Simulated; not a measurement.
# BaMnO3: the cost of one run

Program: an electronic-structure code. Level of theory: DFT PBE, scalar-relativistic, plane waves, PAW. These are calculated values, not measurements.

## (1) Starting point

It takes space group P6_3mc (No. 186, hexagonal). Conventional cell: a = 5.721 Å, b = 5.721 Å, c = 4.882 Å, α = 90.00°, β = 90.00°, γ = 120.00°. Ba (site symmetry 3m) has 12 O at 2.87 to 3.12 Å in its first shell of neighbours. Mn (site symmetry 3m) is surrounded by 6 O at 1.91 Å. O (site symmetry m) is surrounded by 2 Mn at 1.91 Å.

Structure file:

```
CELL_PARAMETERS angstrom
5.72131 0.00000 0.00000
-2.86065 4.95480 0.00000
0.00000 0.00000 4.88191
ATOMIC_POSITIONS crystal
Ba 0.66667 0.33333 0.73183
Ba 0.33333 0.66667 0.23183
Mn 0.00000 0.00000 0.46623
Mn 0.00000 0.00000 0.96623
O 0.14774 0.85226 0.71602
O 0.14774 0.29548 0.71602
O 0.70452 0.85226 0.71602
O 0.85226 0.14774 0.21602
O 0.85226 0.70452 0.21602
O 0.29548 0.14774 0.21602
```

(A quick probe on a coarse mesh, which set the mesh and smearing, is not shown.)

## (3) Relaxing cell and atoms

Contents of input.yaml:

```yaml
crystal:
  lattice:
    - [5.7213085589, 0.0, 0.0]
    - [-2.8606542794, 4.9547985549, 0.0]
    - [0.0, 0.0, 4.88190519]
  atoms:
    - { symbol: Ba, position: [0.66666667, 0.33333333, 0.73182776] }
    - { symbol: Ba, position: [0.33333333, 0.66666667, 0.23182775] }
    - { symbol: Mn, position: [0.0, 0.0, 0.46623394], spin: 2.63 }
    - { symbol: Mn, position: [0.0, 0.0, 0.96623394], spin: 2.63 }
    - { symbol: O, position: [0.14773906, 0.85226094, 0.71601812] }
    - { symbol: O, position: [0.14773905, 0.29547811, 0.71601812] }
    - { symbol: O, position: [0.70452189, 0.85226094, 0.71601812] }
    - { symbol: O, position: [0.85226094, 0.14773905, 0.21601812] }
    - { symbol: O, position: [0.85226094, 0.70452189, 0.21601812] }
    - { symbol: O, position: [0.29547811, 0.14773906, 0.21601812] }
basis:
  ecutwfc: 420
kpoints:
  mp_grid: { grid: [6, 6, 8] }
hamiltonian:
  xc: pbe
scf:
  occupations: { method: gaussian, width: 0.01 }
output:
  forces: true
  stress: true
  eigenvalues: true
  populations: true
  write_density: true
  write_potential: true
  elf: true
  volumetric_format: npy
magnetization:
  spin_polarized: true
relax:
  adjacent_minimum: "off"
  f_tol: 0.01
  max_steps: 80
  cell: { stress_tol: 0.05 }
```

The run is started by

```console
$ dft run input.yaml --threads 1 --pin off --max-ram 2560MiB --backend cpu --events-out ev --progress --plain --runs-dir out
```

Q: Estimate wall time and peak memory on 1 thread of Intel Xeon Platinum 8488C (Sapphire Rapids), shared host.

About 8.9 min, with a peak of 0.74 GiB.
